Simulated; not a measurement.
# Si: a line through an energy map, part 2 of 2

How does the energy of Si (P6_3/mmc, No. 194; 4 atoms in the cell) vary with shift of Si1 along [0 0 1], at c/a of the conventional cell at fixed volume = 1.610?

DFT PBE, scalar-relativistic, plane waves, PAW. The steps go on from the part before.

## 11. Changed: dispersion d3bj, ecutwfc left out

Contents of input.yaml:

```yaml
crystal:
  lattice:
    - [3.8850721999, 0.0, 0.0]
    - [-1.9425361, 3.3645712207, 0.0]
    - [0.0, 0.0, 6.2538007202]
  atoms:
    - { symbol: Si, position: [0.3333333333, 0.6666666667, 0.0723590967] }
    - { symbol: Si, position: [0.6666666667, 0.3333333333, 0.5723590967] }
    - { symbol: Si, position: [0.3333333333, 0.6666666667, 0.4276409033] }
    - { symbol: Si, position: [0.6666666667, 0.3333333333, 0.9276409033] }
kpoints:
  mp_grid: { grid: [12, 12, 6] }
hamiltonian:
  xc: pbe
  pseudopotentials: { kind: paw, paw: { folder: soft_1 } }
  dispersion: d3bj
scf:
  occupations: { method: gaussian, width: 0.05 }
output:
  forces: true
  eigenvalues: true
  stress: true
```

Started as:

```console
$ dft run input.yaml --threads 2 --pin off --max-ram 4096MiB --backend cpu --events-out ev --progress --plain --runs-dir out
```

Output (excerpt; [...] marks lines left out):

```text
Warning: RAYON_NUM_THREADS=2 ignored (pool sized by the plan → 2); use --threads N
[...]
Pseudopotentials: kind: paw
Pseudopotential: Si, paw, valence charge 4, recommended cutoff 420 eV (normal), <dir>
Functional definition: PBE
[...]
Crystal: 4 atoms, lattice volume = 81.747 Å³
Basis set: ecut = 420 eV, 1629 PW (Γ), exchange–correlation on 54×54×90 points (8 copies of the dense FFT grid, shifted against one another)
Bands: 12, of which v1, the nominal top of the filled ones, is band 8 counted from 1 (7 counted from 0)
Symmetry: 24 space group operations
Space group: P63/mmc (ITA 194), of the structure as read, at distance tolerance 4.3e-5 Å
k-points: 76 of 864
[...]
SCF iter   1: F=—  HF=-2544.478907 eV  |F-HF|=—  |Δ(HF+E_count)|=         —  Δρ=4.54e-2  dr2=1.54e0  ethr=3.10e-3  ⟨swp⟩=7.0  Hψ=7194  notcnv=0
[...]
SCF iter   7: F=-2544.124907 eV  HF=-2544.124907 eV  |F-HF|=1.96e-9  |Δ(HF+E_count)|=   4.00e-8  Δρ=1.26e-6  dr2=1.28e-9  ethr=6.25e-10  ⟨swp⟩=4.1  Hψ=3049  notcnv=0
[...]
SCF converged after 7 iterations
Free energy (F): -2544.124907 eV
[...]
E sigma→0 (E₀):  -2544.124895 eV
Entropy (-TS):   -0.000024 eV (-0.006 meV/atom)
Fermi energy:    6.664361 eV
[...]
--- Forces (eV/Å), atoms counted from 1 ---
  atom   1  Si     0.00000000     0.00000000    -2.20278481
  atom   2  Si    -0.00000000     0.00000000    -2.20278481
  atom   3  Si     0.00000000    -0.00000000     2.20278481
  atom   4  Si    -0.00000000    -0.00000000     2.20278481
[...]
--- Stress (GPa, compression-positive) ---
       -6.189741       0.000000      -0.000000
        0.000000      -6.189741       0.000000
       -0.000000       0.000000       9.063751
  P = ⅓ Tr σ = -1.1052 GPa (-11.052 kbar)
--- Band table (eV; the first three rows and the last of 76) ---
  k-point 0: bands = ["-5.8600", "-3.1736", "-1.4687", "4.7197", "4.7197", "5.3171", "6.5983", "6.5983", "7.1691", "7.9418", "7.9418", "9.2519"]
[...]
```

Wall time 4.5 s (2 threads of Arm Neoverse N1, shared host); peak memory 0.35 GiB.

| run | ending | energy change | pressure (GPa) | gap (eV) | force (eV/Å) | cycles | time |
| --- | --- | --- | --- | --- | --- | --- | --- |
| step 10 | converged | 0 | 1.1 | 0.14 | 2.23 | 7 | 4.6 s |
| variant | converged | -308.3 meV/atom (offset of the dispersion model) | -1.1 | 0.14 | 2.20 | 7 | 4.5 s |

Changing the dispersion term moves the energy by -308.3 meV/atom, and the pressure goes from 1.1 to -1.1 GPa and the largest force goes from 2.23 to 2.20 eV/Å. The dispersion term adds attraction between atoms and pulls the pressure down.

## 12. The run at (0.09 Å, 1.610)

Contents of input.yaml:

```yaml
crystal:
  lattice:
    - [3.8850721999, 0.0, 0.0]
    - [-1.9425361, 3.3645712207, 0.0]
    - [0.0, 0.0, 6.2538007202]
  atoms:
    - { symbol: Si, position: [0.3333333333, 0.6666666667, 0.0770726086] }
    - { symbol: Si, position: [0.6666666667, 0.3333333333, 0.5770726086] }
    - { symbol: Si, position: [0.3333333333, 0.6666666667, 0.4229273914] }
    - { symbol: Si, position: [0.6666666667, 0.3333333333, 0.9229273914] }
basis:
  ecutwfc: 420
kpoints:
  mp_grid: { grid: [12, 12, 6] }
hamiltonian:
  xc: pbe
  pseudopotentials: { kind: paw, paw: { folder: soft_1 } }
scf:
  occupations: { method: gaussian, width: 0.05 }
output:
  forces: true
  stress: true
  eigenvalues: true
```

Started as:

```console
$ dft run input.yaml --threads 2 --pin off --max-ram 4096MiB --backend cpu --events-out ev --progress --plain --runs-dir out
```

Output (excerpt; [...] marks lines left out):

```text
[...]
SCF converged after 6 iterations
Free energy (F): -2542.559467 eV
[...]
E sigma→0 (E₀):  -2542.559360 eV
Entropy (-TS):   -0.000214 eV (-0.054 meV/atom)
Fermi energy:    6.660473 eV
[...]
--- Forces (eV/Å), atoms counted from 1 ---
  atom   1  Si    -0.00000000     0.00000000    -3.42744043
  atom   2  Si    -0.00000000     0.00000000    -3.42744043
  atom   3  Si    -0.00000000    -0.00000000     3.42744043
  atom   4  Si    -0.00000000    -0.00000000     3.42744043
[...]
--- Stress (GPa, compression-positive) ---
       -5.023628       0.000000      -0.000000
        0.000000      -5.023628       0.000000
       -0.000000       0.000000      16.257877
  P = ⅓ Tr σ = 2.0702 GPa (20.702 kbar)
--- Band table (eV; the first three rows and the last of 76) ---
  k-point 0: bands = ["-5.8905", "-3.0574", "-1.7535", "4.7496", "4.7496", "5.0227", "6.7684", "6.7684", "7.2706", "7.8198", "7.8198", "9.2567"]
[...]
```

It took 3.9 s on 2 threads of Arm Neoverse N1, shared host; peak memory 0.34 GiB.

Energy on the map's scale: 161 meV/atom.

## 13. Point (0.15 Å, 1.610)

Contents of input.yaml:

```yaml
crystal:
  lattice:
    - [3.8850721999, 0.0, 0.0]
    - [-1.9425361, 3.3645712207, 0.0]
    - [0.0, 0.0, 6.2538007202]
  atoms:
    - { symbol: Si, position: [0.3333333333, 0.6666666667, 0.0864996323] }
    - { symbol: Si, position: [0.6666666667, 0.3333333333, 0.5864996323] }
    - { symbol: Si, position: [0.3333333333, 0.6666666667, 0.4135003677] }
    - { symbol: Si, position: [0.6666666667, 0.3333333333, 0.9135003677] }
basis:
  ecutwfc: 420
kpoints:
  mp_grid: { grid: [12, 12, 6] }
hamiltonian:
  xc: pbe
  pseudopotentials: { kind: paw, paw: { folder: soft_1 } }
scf:
  occupations: { method: gaussian, width: 0.05 }
output:
  forces: true
  stress: true
  eigenvalues: true
```

Started as:

```console
$ dft run input.yaml --threads 2 --pin off --max-ram 4096MiB --backend cpu --events-out ev --progress --plain --runs-dir out
```

Output (excerpt; [...] marks lines left out):

```text
Warning: RAYON_NUM_THREADS=2 ignored (pool sized by the plan → 2); use --threads N
[...]
Pseudopotentials: kind: paw
Pseudopotential: Si, paw, valence charge 4, recommended cutoff 420 eV (normal), <dir>
Functional definition: PBE
[...]
Crystal: 4 atoms, lattice volume = 81.747 Å³
Basis set: ecut = 420 eV, 1629 PW (Γ), exchange–correlation on 54×54×90 points (8 copies of the dense FFT grid, shifted against one another)
Bands: 12, of which v1, the nominal top of the filled ones, is band 8 counted from 1 (7 counted from 0)
Symmetry: 24 space group operations
Space group: P63/mmc (ITA 194), of the structure as read, at distance tolerance 4.3e-5 Å
k-points: 76 of 864
[...]
SCF iter   1: F=—  HF=-2541.836275 eV  |F-HF|=—  |Δ(HF+E_count)|=         —  Δρ=4.64e-2  dr2=1.57e0  ethr=3.10e-3  ⟨swp⟩=7.2  Hψ=7385  notcnv=0
[...]
SCF iter   6: F=-2541.429646 eV  HF=-2541.429646 eV  |F-HF|=2.64e-8  |Δ(HF+E_count)|=   1.98e-6  Δρ=4.50e-6  dr2=1.54e-8  ethr=6.25e-10  ⟨swp⟩=7.6  Hψ=5514  notcnv=0
[...]
SCF converged after 6 iterations
Free energy (F): -2541.429646 eV
[...]
E sigma→0 (E₀):  -2541.429138 eV
Entropy (-TS):   -0.001016 eV (-0.254 meV/atom)
Fermi energy:    6.530834 eV
[...]
--- Forces (eV/Å), atoms counted from 1 ---
  atom   1  Si     0.00000000     0.00000000    -6.27813101
  atom   2  Si    -0.00000000     0.00000000    -6.27813101
  atom   3  Si     0.00000000    -0.00000000     6.27813101
  atom   4  Si    -0.00000000    -0.00000000     6.27813101
[...]
--- Stress (GPa, compression-positive) ---
       -6.716331       0.000000      -0.000000
        0.000000      -6.716331      -0.000000
       -0.000000      -0.000000      29.984505
  P = ⅓ Tr σ = 5.5173 GPa (55.173 kbar)
--- Band table (eV; the first three rows and the last of 76) ---
  k-point 0: bands = ["-5.9889", "-2.8400", "-2.3307", "4.4869", "4.7592", "4.7592", "7.0969", "7.0969", "7.4557", "7.5086", "7.5086", "9.1563"]
[...]
```

It took 4 s on 2 threads of Arm Neoverse N1, shared host; peak memory 0.34 GiB.

On the map this point reads 443 meV/atom.

## 14. Results

What follows sums up all 2 parts.

```
shift of Si1 along [0 0 1], its symmetry partners moved as symmetry demands (measured in the relaxed cell) (Å)  step  energy (meV/atom)  slope (meV/atom per Å)  pressure (GPa)  band gap on the k-mesh (eV)  largest force on an atom (eV/Å)
                                                                                                         −0.15     3                176                   −1993            1.03                         0.00                             2.03
                                                                                                         −0.12     4                119                   −1773            0.66                         0.00                             1.80
                                                                                                         −0.09     5                 70                   −1474            0.36                         0.00                             1.50
                                                                                                         −0.06     6                 32                   −1044            0.15                         0.00                             1.06
                                                                                                         −0.03     7                  9                    −456            0.05                         0.25                             0.47
                                                                                                          0.00     8                  7                     283            0.12                         0.33                             0.29
                                                                                                          0.03     9                 28                    1164            0.44                         0.24                             1.18
                                                                                                          0.06    10                 78                    2194            1.08                         0.14                             2.23
                                                                                                          0.09    12                161                    3368            2.07                         0.00                             3.43
                                                                                                          0.12     –                281                    4677            3.47                         0.00                             4.76
                                                                                                          0.15    13                443                    6169            5.52                         0.00                             6.28
```

Energies count from the relaxed crystal. Rows without a step come from runs not printed here or follow by symmetry. Slopes come from the forces (and the stress, where the cell changes), not from differences of energies.

```
                                                                  run                                                                                                 outcome
step 11, run with dispersion d3bj, ecutwfc left out (against step 10)  -308.3 meV/atom; the pressure goes from 1.1 to -1.1 GPa; the largest force goes from 2.23 to 2.20 eV/Å
```

**Reading.** Of the points computed the energy is lowest at 0.00 Å, 7 meV/atom from the zero. A fit to energies and slopes at the lowest point and its two neighbours puts the minimum at −0.011 Å, with a curvature of about 25000 meV/atom per Å². The highest point computed, at 0.15 Å, lies 437 meV/atom above the lowest. The gap on the mesh reads zero on part of the line; semilocal functionals close small gaps early. This is one cut through a surface in two coordinates; the map's lowest point lies off it. A rigid map gives upper bounds: relaxing the other coordinates can only lower a point. The gap on the mesh closes on part of the grid.
